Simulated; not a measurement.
# TePt: pressure against volume

How stiff is TePt, and at what volume does the pressure vanish? The cell is scaled evenly, atoms carried along, and solved with LAPW, PAW and all-electron datasets made for the crystal.

Program: an electronic-structure code. Level of theory: DFT LDA, scalar-relativistic. These are calculated values, not measurements.

### Step 1. Starting point

The structure is hexagonal, space group P6_3/mmc (No. 194). Conventional cell: a = 4.111 Å, b = 4.111 Å, c = 5.446 Å, α = 90.00°, β = 90.00°, γ = 120.00°. Te (site symmetry -6m2) is surrounded by 6 Pt at 2.74 Å. Around Pt (site symmetry -3m) lie 2 Pt at 2.72 Å and 6 Te at 2.74 Å.

Structure file:

```
Te Pt
1.0
     4.11100    0.00000    0.00000
    -2.05550    3.56023    0.00000
     0.00000    0.00000    5.44600
Te Pt
2 2
Direct
  0.33333 0.66667 0.25000
  0.66667 0.33333 0.75000
  0.00000 0.00000 0.00000
  0.00000 0.00000 0.50000
```

The geometry is a database entry used as it stands. It may stem from high pressure or temperature, or be incomplete, so it serves as a test cell.

Atoms are numbered in the order of the input: Te1, Te2, Pt3, Pt4.

### Step 2. Volume × 0.94, LAPW

input.yaml

```yaml
crystal:
  lattice:
    - [4.0270783085, 0.0, 0.0]
    - [-2.0135391542, 3.4875521181, 0.0]
    - [0.0, 0.0, 5.3348259481]
  atoms:
    - { symbol: Te, position: [0.3333333333, 0.6666666667, 0.25] }
    - { symbol: Te, position: [0.6666666667, 0.3333333333, 0.75] }
    - { symbol: Pt, position: [0.0, 0.0, 0.0] }
    - { symbol: Pt, position: [0.0, 0.0, 0.5] }
kpoints:
  mp_grid: { grid: [9, 9, 6] }
  band_path:
    path:
      - [0.0, 0.0, 0.0]
      - [0.5, 0.0, 0.0]
      - [0.3333333333, 0.3333333333, 0.0]
      - [0.0, 0.0, 0.0]
      - [0.0, 0.0, 0.5]
      - [0.5, 0.0, 0.5]
      - [0.3333333333, 0.3333333333, 0.5]
      - [0.0, 0.0, 0.5]
      - [0.5, 0.0, 0.5]
    npoints: 5
scf:
  occupations: { method: fermi_dirac, width: 0.05 }
hamiltonian:
  xc: lda
  pseudopotentials: { kind: all_electron, lapw: { basis_error: 0.001 } }
output:
  forces: true
  stress: true
  eigenvalues: true
```

Launch:

```bash
$ dft run input.yaml --threads 1 --pin off --max-ram 4096MiB --backend cpu --events-out ev --progress --plain --runs-dir out
```

The log of the run, shortened:

```text
LAPW: plane waves up to 8.815 Å⁻¹, error target 1.0e-3 eV per atom; small_component_spin mean_spin; Te in spheres of 1.334 Å, 24 of its electrons in bands, Dirac shells []; Pt in spheres of 1.334 Å, 42 of its electrons in bands, Dirac shells []
[...]
Pseudopotentials: kind: all_electron
Pseudopotential: Te, LAPW, valence charge 24, Koelling and Harmon's equation, gaussian nucleus
Pseudopotential: Pt, LAPW, valence charge 42, Koelling and Harmon's equation, gaussian nucleus
Functional definition: SPW92
[...]
Crystal: 4 atoms, lattice volume = 74.926 Å³
Basis set: ecut = 296.039127259937 eV, 879 PW (Γ), exchange–correlation at level 2
[...]
NSCF: frozen V_eff on 41 k-points
SCF converged after 7 iterations
Free energy (F): -1370822.788200 eV
[...]
E sigma→0 (E₀):  -1370822.780316 eV
Entropy (-TS):   -0.015767 eV (-3.942 meV/atom)
Fermi energy:    23.102770 eV
[...]
--- Forces (eV/Å), atoms counted from 1 ---
  atom   1  Te     0.00000000    -0.00000000     0.00000000
  atom   2  Te    -0.00000000     0.00000000     0.00000000
  atom   3  Pt     0.00000000     0.00000000     0.00000000
  atom   4  Pt     0.00000000    -0.00000000     0.00000000
[...]
--- Stress (GPa, compression-positive) ---
       21.997972      -0.000000       0.000000
       -0.000000      21.997972       0.000000
        0.000000       0.000000      22.068500
  P = ⅓ Tr σ = 22.0215 GPa (220.215 kbar)
--- Band table (eV; the first three rows and the last of 48) ---
[...]
```

Run time: 50 s. Hardware: 1 thread of Intel Xeon 6975P-C (Granite Rapids), shared host; peak memory 0.81 GiB.

Read from it: pressure 22.02 GPa; no gap.

### Step 3. Volume × 0.94, PAW

input.yaml

```yaml
crystal:
  lattice:
    - [4.0270783085, 0.0, 0.0]
    - [-2.0135391542, 3.4875521181, 0.0]
    - [0.0, 0.0, 5.3348259481]
  atoms:
    - { symbol: Te, position: [0.3333333333, 0.6666666667, 0.25] }
    - { symbol: Te, position: [0.6666666667, 0.3333333333, 0.75] }
    - { symbol: Pt, position: [0.0, 0.0, 0.0] }
    - { symbol: Pt, position: [0.0, 0.0, 0.5] }
kpoints:
  mp_grid: { grid: [9, 9, 6] }
scf:
  occupations: { method: fermi_dirac, width: 0.05 }
hamiltonian:
  xc: lda
  pseudopotentials: { kind: paw }
output:
  forces: true
  stress: true
  eigenvalues: true
  efg: { contact_densities: true }
  write_density: true
  write_potential: true
  elf: true
  volumetric_format: npy
```

Launch:

```bash
$ dft run input.yaml --threads 1 --pin off --max-ram 4096MiB --backend cpu --events-out ev --progress --plain --runs-dir out
```

The log of the run:

```text
Te, Pt: output.efg is read without spin–orbit coupling, which moves field gradients at and beside such atoms by some per cent and up to a factor of two; PAW files take it under magnetization.noncollinear and magnetization.spin_orbit
Engine: dft
Pseudopotentials: kind: paw
Pseudopotential: Te, paw, valence charge 16, recommended cutoff 420 eV (normal)
Pseudopotential: Pt, paw, valence charge 18, recommended cutoff 420 eV (normal)
[... 1 set-up line as earlier in the session ...]
  exchange = slater_x
  correlation = pw_c
Crystal: 4 atoms, lattice volume = 74.926 Å³
Basis set: ecut = 420 eV, 1457 PW (Γ)
Bands: 41, of which v1, the nominal top of the filled ones, is band 34 counted from 1 (33 counted from 0)
Symmetry: 24 space group operations
Space group: P63/mmc (ITA 194), of the structure as read, at distance tolerance 4.2e-5 Å
k-points: 48 of 486
Non-local potential: Te, projectors of the file, l = 0: 2, l = 1: 2, l = 2: 2, l = 3: 2
Non-local potential: Pt, projectors of the file, l = 0: 3, l = 1: 2, l = 2: 2, l = 3: 1
PAW form: soft (Blöchl's): semilocal exchange-correlation on the pseudo side does not see the compensation charge
PAW frozen core: Te, regenerated for the run's functional, and the local potential with it (the file was generated under x = pbe(κ = 0.804, μ = 0.2195149727645171), c = pbe(β = 0.06672455060314922))
PAW frozen core: Pt, regenerated for the run's functional, and the local potential with it (the file was generated under x = pbe(κ = 0.804, μ = 0.2195149727645171), c = pbe(β = 0.06672455060314922))
PAW one-centre angular grid: Te, 590 points (default); XC on 64 Gauss nodes
PAW one-centre angular grid: Pt, 590 points (default); XC on 64 Gauss nodes
Initial density: superposition of atomic densities (neutral atoms: chi_scale 0, normalization atom), corrected by the library's trained network
Initial wavefunctions: pseudopotential atomic-orbital guess
Functional: x = slater, c = lda
SCF iter   1: F=—  HF=-38144.653309 eV  |F-HF|=—  |Δ(HF+E_count)|=         —  Δρ=7.96e-3  dr2=1.81e-2  ethr=1.77e-3  ⟨swp⟩=6.6  Hψ=7798  notcnv=0  defer=2
preconditioner: auto → LDOS  [metal: Δε(μ)=0.071 eV  Ē_g=9.708 eV  σ=0.050 eV  W_gap=0.33  n_scr=22 (ndim 8)  ℏωp=24.3 eV  f_vac=0.011  D(μ)=1.95/eV (n_scr^D=20)  β→1.0]
SCF iter   2: F=—  HF=-38144.648935 eV  |F-HF|=—  |Δ(HF+E_count)|=   4.37e-3  Δρ=2.08e-3  dr2=2.81e-3  ethr=2.66e-5  ⟨swp⟩=2.0  Hψ=3860  notcnv=0  defer=60
SCF iter   3: F=—  HF=-38144.647155 eV  |F-HF|=—  |Δ(HF+E_count)|=   1.78e-3  Δρ=6.31e-4  dr2=2.15e-4  ethr=4.13e-6  ⟨swp⟩=2.0  Hψ=3433  notcnv=0  defer=60
SCF iter   4: F=—  HF=-38144.647057 eV  |F-HF|=—  |Δ(HF+E_count)|=   9.83e-5  Δρ=8.56e-5  dr2=2.62e-6  ethr=3.16e-7  ⟨swp⟩=2.1  Hψ=3390  notcnv=0  defer=60
SCF iter   5: F=—  HF=-38144.647061 eV  |F-HF|=—  |Δ(HF+E_count)|=   3.51e-6  Δρ=1.91e-5  dr2=3.11e-7  ethr=3.86e-9  ⟨swp⟩=2.0  Hψ=2968  notcnv=0  defer=60
SCF iter   6: F=-38144.647061 eV  HF=-38144.647061 eV  |F-HF|=2.02e-9  |Δ(HF+E_count)|=   5.60e-8  Δρ=2.14e-6  dr2=3.47e-9  ethr=1.47e-10  ⟨swp⟩=11.9  Hψ=13099  notcnv=0
SCF 1 converged in 6 iterations: F = -38144.647061 eV  dr2 = 3.47e-9
SCF converged after 6 iterations
Free energy (F): -38144.647061 eV
Harris-Foulkes:  -38144.647061 eV  (|F-HF|=2.02e-9)
Internal energy: -38144.631276 eV  (E = F + TS)
E sigma→0 (E₀):  -38144.639168 eV
Entropy (-TS):   -0.015785 eV (-3.946 meV/atom)
Fermi energy:    19.069212 eV
--- Per-component energies (eV) ---
  E_band       = -677.687307
  E_kinetic    = 1663.429246
  E_local      = -5374.845445  (includes V_loc(G=0)·N_el)
  E_nonlocal   = -192.921340
  E_hartree    = 2706.697577
  E_xc         = -777.712787
  E_vxc        = -827.250337  (∫ρ·V_xc dr)
  E_paw        = -27378.762904  (= ΣΔE_a)
  E_vpaw       = -1359.496157  (= ΣTr[D̂ρ^β])
  E_aug_tail   = 0.000016  (compensation charges beyond the density's cutoff)
  E_ewald      = -8792.800700
  E_core_change = 2.285061  (= ΣΔE_core)
  E_smearing   = -0.015785  (= −TS)
  E_closure    = -0.000000  (closes the sum)
  Σ components = -38144.647061   (vs F -38144.647061, Δ=0.00e0)
--- Forces (eV/Å), atoms counted from 1 ---
  atom   1  Te     0.00000000    -0.00000000     0.00000000
  atom   2  Te    -0.00000000     0.00000000     0.00000000
  atom   3  Pt    -0.00000000    -0.00000000     0.00000000
  atom   4  Pt     0.00000000     0.00000000     0.00000000
  max |Σ_I F_I| component: 4.63e-18 eV/Å
--- Stress (GPa, compression-positive) ---
       21.957064      -0.000000       0.000000
        0.000000      21.957064       0.000000
        0.000000       0.000000      22.045780
  P = ⅓ Tr σ = 21.9866 GPa (219.866 kbar)
--- PAW observables at the nuclei: V_zz in 10²¹ V/m², potentials from the cell's mean, atoms counted from 1 ---
  atom   1  Te V_zz =    -7.421461   η = 0.0000   by run symmetry: allowed
            electrostatic potential = -8658.813753 V   contact ρ = 1462989.847470 e/Å³
  atom   2  Te V_zz =    -7.421461   η = 0.0000   by run symmetry: allowed
            electrostatic potential = -8658.813753 V   contact ρ = 1462989.847470 e/Å³
  atom   3  Pt V_zz =    -6.014450   η = 0.0000   by run symmetry: allowed
            electrostatic potential = -16123.612972 V   contact ρ = 12038578.605422 e/Å³
  atom   4  Pt V_zz =    -6.014450   η = 0.0000   by run symmetry: allowed
            electrostatic potential = -16123.612972 V   contact ρ = 12038578.605422 e/Å³
--- Band table (eV; the first three rows and the last of 48) ---
  k-point 0: bands = ["-80.0499", "-80.0298", "-34.4897", "-34.2450", "-34.2450", "-34.2052", "-34.2052", "-34.0951", "-18.9598", "-18.9598", "-18.9542", "-18.9542", "-18.9320", "-18.9320", "-18.9080", "-18.9080", "-18.9047", "-18.9029", "3.6458", "7.1511", "10.5722", "11.7608", "11.7608", "12.3576", "13.8997", "13.8997", "14.8852", "14.8852", "16.6775", "16.6775", "17.1677", "17.1677", "19.3099", "19.7984", "20.4071", "21.6727", "21.7428", "21.7428", "23.5053", "23.5053", "26.8434"]
  k-point 1: bands = ["-80.0485", "-80.0312", "-34.4638", "-34.2423", "-34.2423", "-34.2079", "-34.2079", "-34.1221", "-18.9595", "-18.9595", "-18.9547", "-18.9547", "-18.9302", "-18.9302", "-18.9096", "-18.9096", "-18.9046", "-18.9030", "3.7899", "6.6624", "11.2007", "11.8931", "11.8931", "12.5920", "14.0162", "14.0162", "14.4854", "14.4854", "16.1259", "16.1259", "17.9961", "17.9961", "18.4194", "18.6728", "21.2701", "21.5825", "21.5825", "22.4150", "23.7034", "23.7034", "26.1421"]
  k-point 2: bands = ["-80.0449", "-80.0348", "-34.3927", "-34.2351", "-34.2351", "-34.2152", "-34.2152", "-34.1955", "-18.9586", "-18.9586", "-18.9560", "-18.9560", "-18.9256", "-18.9256", "-18.9138", "-18.9138", "-18.9043", "-18.9033", "4.2125", "5.7498", "12.2814", "12.2814", "12.4644", "13.1877", "13.6834", "13.6834", "14.3528", "14.3528", "15.4881", "15.4881", "16.9937", "17.1757", "19.1498", "19.1498", "21.0812", "21.0812", "22.3515", "23.4448", "24.1993", "24.1993", "25.2138"]
  k-point 47: bands = ["-80.0398", "-80.0398", "-34.2943", "-34.2943", "-34.2280", "-34.2280", "-34.2271", "-34.2271", "-18.9557", "-18.9557", "-18.9546", "-18.9546", "-18.9222", "-18.9222", "-18.9212", "-18.9212", "-18.8991", "-18.8991", "6.0891", "6.0891", "11.6396", "11.6396", "11.8670", "11.8670", "13.3694", "13.3694", "14.8652", "14.8652", "15.0992", "15.0992", "16.3552", "16.3552", "16.6873", "16.6873", "21.9868", "21.9868", "23.6154", "23.6154", "24.3775", "24.3775", "27.2120"]
```

It took 6 s on 1 thread of Intel Xeon 6975P-C (Granite Rapids), shared host; peak memory 0.51 GiB.

Read from it: pressure 21.99 GPa; no gap; Vzz Te1 -7.42 (η = 0.00), Pt3 -6.01 (η = 0.00) (10²¹ V/m²).

### Step 4. Volume × 0.94, crystal datasets

Changes to input.yaml since step 3:

```diff
@@ -16,3 +16,3 @@
   xc: lda
-  pseudopotentials: { kind: paw }
+  pseudopotentials: { kind: all_electron, datasets: crystal }
 output:
@@ -22,5 +22 @@
   efg: { contact_densities: true }
-  write_density: true
-  write_potential: true
-  elf: true
-  volumetric_format: npy
```

Launch:

```bash
$ dft run input.yaml --threads 1 --pin off --max-ram 4096MiB --backend cpu --events-out ev --progress --plain --runs-dir out
```

The log of the run:

```text
hamiltonian.pseudopotentials.datasets: crystal makes datasets for this crystal and solves the spheres of its atoms anew in each pass: cutoff 280.0 eV, the density's 1120.0 eV; for an error of 0.50 meV an atom under PBE, 2.0 meV for the cell; an energy difference from a run of another recipe may be off by several times the error for the cell, under r2SCAN by more, where some 0.1 meV an atom stays at smaller errors; Te in spheres of 1.344 Å, 6 of its electrons in bands, 10 on its site; Pt in spheres of 1.334 Å, 10 of its electrons in bands, 8 on its site; only band paths and densities of states list, in semicore columns, the levels of the semicore shells that are solved separately: 4d of Te, 5s of Pt, 5p of Pt
band count auto-derived: 21 (N_el = 32.0; filled up to band 16; 20 by the electrons, moments and atoms)
Te, Pt: output.efg is read without spin–orbit coupling, which moves field gradients at and beside such atoms by some per cent and up to a factor of two; PAW files take it under magnetization.noncollinear and magnetization.spin_orbit
[... 2 set-up lines as earlier in the session ...]
Pseudopotential: Te, paw, valence charge 16, recommended cutoff 280 eV (normal), Koelling and Harmon's equation, gaussian nucleus
Pseudopotential: Pt, paw, valence charge 18, recommended cutoff 280 eV (normal), Koelling and Harmon's equation, gaussian nucleus
[... 3 set-up lines as earlier in the session ...]
Crystal: 4 atoms, lattice volume = 74.926 Å³
Basis set: ecut = 280 eV, 783 PW (Γ)
Bands: 21, of which v1, the nominal top of the filled ones, is band 16 counted from 1 (15 counted from 0)
[... 2 set-up lines as earlier in the session ...]
k-points: 48 of 486
Non-local potential: Te, projectors of the file, l = 0: 1, l = 1: 1
Non-local potential: Pt, projectors of the file, l = 0: 1, l = 1: 1, l = 2: 2
[... 1 set-up line as earlier in the session ...]
PAW one-centre angular grid: Te, 110 points (default); XC on its mesh's 1849 points in the sphere
PAW one-centre angular grid: Pt, 590 points (default); XC on its mesh's 1805 points in the sphere
Initial density: superposition of atomic densities (neutral atoms: chi_scale 0, normalization atom)
[... 2 set-up lines as earlier in the session ...]
iter 1 solved again at ethr=1.22e-2 eV; its pass at ethr=1.00e-1 eV (dr2=3.89e0 eV) is discarded
SCF iter   1: F=—  HF=-1370823.494535 eV  |F-HF|=—  |Δ(HF+E_count)|=         —  Δρ=6.15e-2  dr2=2.52e0  ethr=1.22e-2  ⟨swp⟩=3.3  Hψ=6402  notcnv=0
preconditioner: auto → Kerker (q_TF=auto, 2.368 Å⁻¹)  [metal: Δε(μ)=0.054 eV  Ē_g=8.514 eV  σ=0.050 eV  W_gap=0.25  n_scr=22 (ndim 8)  ℏωp=24.3 eV  f_vac=0.000  D(μ)=2.08/eV (n_scr^D=20)]
SCF iter   2: F=—  HF=-1370823.020095 eV  |F-HF|=—  |Δ(HF+E_count)|=   4.74e-1  Δρ=3.00e-2  dr2=5.72e-1  ethr=7.88e-3  ⟨swp⟩=2.0  Hψ=2016  notcnv=0
SCF iter   3: F=—  HF=-1370822.779759 eV  |F-HF|=—  |Δ(HF+E_count)|=   2.40e-1  Δρ=7.69e-3  dr2=7.24e-2  ethr=1.79e-3  ⟨swp⟩=3.2  Hψ=2473  notcnv=0  defer=1
iter 4 solved again at ethr=9.78e-6 eV; its pass at ethr=2.26e-4 eV (dr2=3.13e-3 eV) is discarded
SCF iter   4: F=—  HF=-1370822.789438 eV  |F-HF|=—  |Δ(HF+E_count)|=   9.68e-3  Δρ=1.92e-3  dr2=2.96e-3  ethr=9.78e-6  ⟨swp⟩=2.2  Hψ=5169  notcnv=0  defer=3
SCF iter   5: F=—  HF=-1370822.788803 eV  |F-HF|=—  |Δ(HF+E_count)|=   6.35e-4  Δρ=7.85e-4  dr2=7.74e-4  ethr=9.26e-6  ⟨swp⟩=2.1  Hψ=1803  notcnv=0  defer=3
SCF iter   6: F=—  HF=-1370822.788663 eV  |F-HF|=—  |Δ(HF+E_count)|=   1.40e-4  Δρ=6.09e-4  dr2=2.81e-4  ethr=2.42e-6  ⟨swp⟩=2.8  Hψ=1865  notcnv=0  defer=2
SCF iter   7: F=—  HF=-1370822.788630 eV  |F-HF|=—  |Δ(HF+E_count)|=   3.26e-5  Δρ=1.51e-4  dr2=2.02e-5  ethr=8.79e-7  ⟨swp⟩=2.0  Hψ=1795  notcnv=0  defer=1
SCF iter   8: F=—  HF=-1370822.788628 eV  |F-HF|=—  |Δ(HF+E_count)|=   1.94e-6  Δρ=2.31e-5  dr2=5.61e-7  ethr=6.31e-8  ⟨swp⟩=2.6  Hψ=1854  notcnv=0  defer=1
SCF iter   9: F=-1370822.788628 eV  HF=-1370822.788628 eV  |F-HF|=1.82e-8  |Δ(HF+E_count)|=   7.10e-8  Δρ=7.95e-6  dr2=5.44e-8  ethr=1.75e-9  ⟨swp⟩=3.0  Hψ=2277  notcnv=0  defer=1
SCF 1 converged in 9 iterations: F = -1370822.788624 eV  dr2 = 5.44e-8
  Residual-converged pass: ⟨swp⟩=3.8  Hψ=2518  notcnv=0  max |occ|·‖R‖ = 6.6e-6 eV (tolerance 6.7e-6 eV)  dr2=5.30e-8  dr2_onsite=2.53e-8  max |Δocc| = 1.0e-9
SCF converged after 9 iterations
Free energy (F): -1370822.788624 eV
Harris-Foulkes:  -1370822.788624 eV  (|F-HF|=1.82e-8)
Internal energy: -1370822.772858 eV  (E = F + TS)
E sigma→0 (E₀):  -1370822.780741 eV
Entropy (-TS):   -0.015766 eV (-3.942 meV/atom)
Past the cutoff: the bands carry plane waves up to 1.75 times it, of which those up to 1.5 times it add -0.000297 eV an atom, each by itself; the spheres take 0.000331 eV an atom off the energy for waves past 1.75 times it
By the cutoff:   a pressure is off by up to 0.008 GPa (1.2 times the spheres' own share and the shells' term, over an atom's volume, and 0.004 GPa: a bound that held against runs at twice the plane waves)
Past the cutoffs: a stress includes 0.0020 GPa for waves and charges beyond them, in addition to the slope of what the spheres take
In the spheres:  the bands' charges fall short by 6.3e-7 e at most (sound up to 1e-3), those of shells solved beside the bands by 3.4e-7 e (sound up to 5e-4)
Fermi energy:    23.102822 eV
--- Per-component energies (eV) ---
  The terms above E_closure are by the made datasets' own strengths, without shells solved beside the bands.
--- Forces (eV/Å), atoms counted from 1 ---
  atom   1  Te     0.00000000     0.00000000     0.00000000
  atom   2  Te     0.00000000    -0.00000000     0.00000000
  atom   3  Pt     0.00000000    -0.00000000     0.00000000
  atom   4  Pt     0.00000000     0.00000000     0.00000000
  max |Σ_I F_I| component: 9.25e-18 eV/Å
--- Stress (GPa, compression-positive) ---
       21.999906      -0.000000       0.000000
        0.000000      21.999906       0.000000
        0.000000       0.000000      22.069290
  P = ⅓ Tr σ = 22.0230 GPa (220.230 kbar)
  It holds what live shells' own plane waves past their cutoff add
--- PAW observables at the nuclei: V_zz in 10²¹ V/m², potentials from the cell's mean, atoms counted from 1 ---
  atom   1  Te V_zz =    -7.200518   η = 0.0000   by run symmetry: allowed
            electrostatic potential = -8654.572877 V   contact ρ = 1462794.551591 e/Å³
  atom   2  Te V_zz =    -7.200518   η = 0.0000   by run symmetry: allowed
            electrostatic potential = -8654.572877 V   contact ρ = 1462794.551591 e/Å³
  atom   3  Pt V_zz =    -5.970441   η = 0.0000   by run symmetry: allowed
            electrostatic potential = -16117.017990 V   contact ρ = 12031217.258911 e/Å³
  atom   4  Pt V_zz =    -5.970441   η = 0.0000   by run symmetry: allowed
            electrostatic potential = -16117.017990 V   contact ρ = 12031217.258911 e/Å³
--- Band table (eV; the first three rows and the last of 48) ---
  k-point 0: bands = ["7.6794", "11.1853", "14.6044", "15.7939", "15.7939", "16.3903", "17.9315", "17.9315", "18.9176", "18.9176", "20.7104", "20.7104", "21.1999", "21.1999", "23.3414", "23.8327", "24.4376", "25.7063", "25.7788"]
  k-point 1: bands = ["7.8234", "10.6965", "15.2330", "15.9262", "15.9262", "16.6246", "18.0479", "18.0479", "18.5179", "18.5179", "20.1581", "20.1581", "22.0291", "22.0291", "22.4510", "22.7054", "25.3017", "25.6183", "25.6183"]
  k-point 2: bands = ["8.2462", "9.7837", "16.3144", "16.3144", "16.4968", "17.2202", "17.7160", "17.7160", "18.3845", "18.3845", "19.5200", "19.5200", "21.0252", "21.2076", "23.1834", "23.1834", "25.1164", "25.1164", "26.3830"]
  k-point 47: bands = ["10.1230", "10.1230", "15.6722", "15.6722", "15.8993", "15.8993", "17.4019", "17.4019", "18.8978", "18.8978", "19.1307", "19.1307", "20.3885", "20.3885", "20.7192", "20.7192", "26.0228", "26.0228", "27.6490"]
```

It took 13 s on 1 thread of Intel Xeon 6975P-C (Granite Rapids), shared host; peak memory 0.78 GiB.

In short: pressure 22.02 GPa; no gap; Vzz Te1 -7.20 (η = 0.00), Pt3 -5.97 (η = 0.00) (10²¹ V/m²).

### Step 5. Volume × 0.98, LAPW

input.yaml

```yaml
crystal:
  lattice:
    - [4.0834083776, 0.0, 0.0]
    - [-2.0417041888, 3.5363353889, 0.0]
    - [0.0, 0.0, 5.4094485631]
  atoms:
    - { symbol: Te, position: [0.3333333333, 0.6666666667, 0.25] }
    - { symbol: Te, position: [0.6666666667, 0.3333333333, 0.75] }
    - { symbol: Pt, position: [0.0, 0.0, 0.0] }
    - { symbol: Pt, position: [0.0, 0.0, 0.5] }
kpoints:
  mp_grid: { grid: [9, 9, 6] }
  band_path:
    path:
      - [0.0, 0.0, 0.0]
      - [0.5, 0.0, 0.0]
      - [0.3333333333, 0.3333333333, 0.0]
      - [0.0, 0.0, 0.0]
      - [0.0, 0.0, 0.5]
      - [0.5, 0.0, 0.5]
      - [0.3333333333, 0.3333333333, 0.5]
      - [0.0, 0.0, 0.5]
      - [0.5, 0.0, 0.5]
    npoints: 5
scf:
  occupations: { method: fermi_dirac, width: 0.05 }
hamiltonian:
  xc: lda
  pseudopotentials: { kind: all_electron, lapw: { basis_error: 0.001 } }
output:
  forces: true
  stress: true
  eigenvalues: true
```

Launch:

```bash
$ dft run input.yaml --threads 1 --pin off --max-ram 4096MiB --backend cpu --events-out ev --progress --plain --runs-dir out
```

The log of the run, shortened:

```text
LAPW: plane waves up to 8.671 Å⁻¹, error target 1.0e-3 eV per atom; small_component_spin mean_spin; Te in spheres of 1.352 Å, 24 of its electrons in bands, Dirac shells []; Pt in spheres of 1.352 Å, 42 of its electrons in bands, Dirac shells []
[...]
[... 2 set-up lines as earlier in the session ...]
[...]
  atom   1  Te     0.00000000     0.00000000     0.00000000
  atom   2  Te    -0.00000000    -0.00000000     0.00000000
  atom   3  Pt    -0.00000000     0.00000000     0.00000000
  atom   4  Pt    -0.00000000     0.00000000     0.00000000
[...]
--- Stress (GPa, compression-positive) ---
       12.756159       0.000000       0.000000
       -0.000000      12.756159       0.000000
        0.000000       0.000000      12.248149
  P = ⅓ Tr σ = 12.5868 GPa (125.868 kbar)
--- Band table (eV; the first three rows and the last of 48) ---
[...]
```

It took 48 s on 1 thread of Intel Xeon 6975P-C (Granite Rapids), shared host; peak memory 0.8 GiB.

Read from it: pressure 12.59 GPa; no gap.

(Part 1 of 4 ends here.)
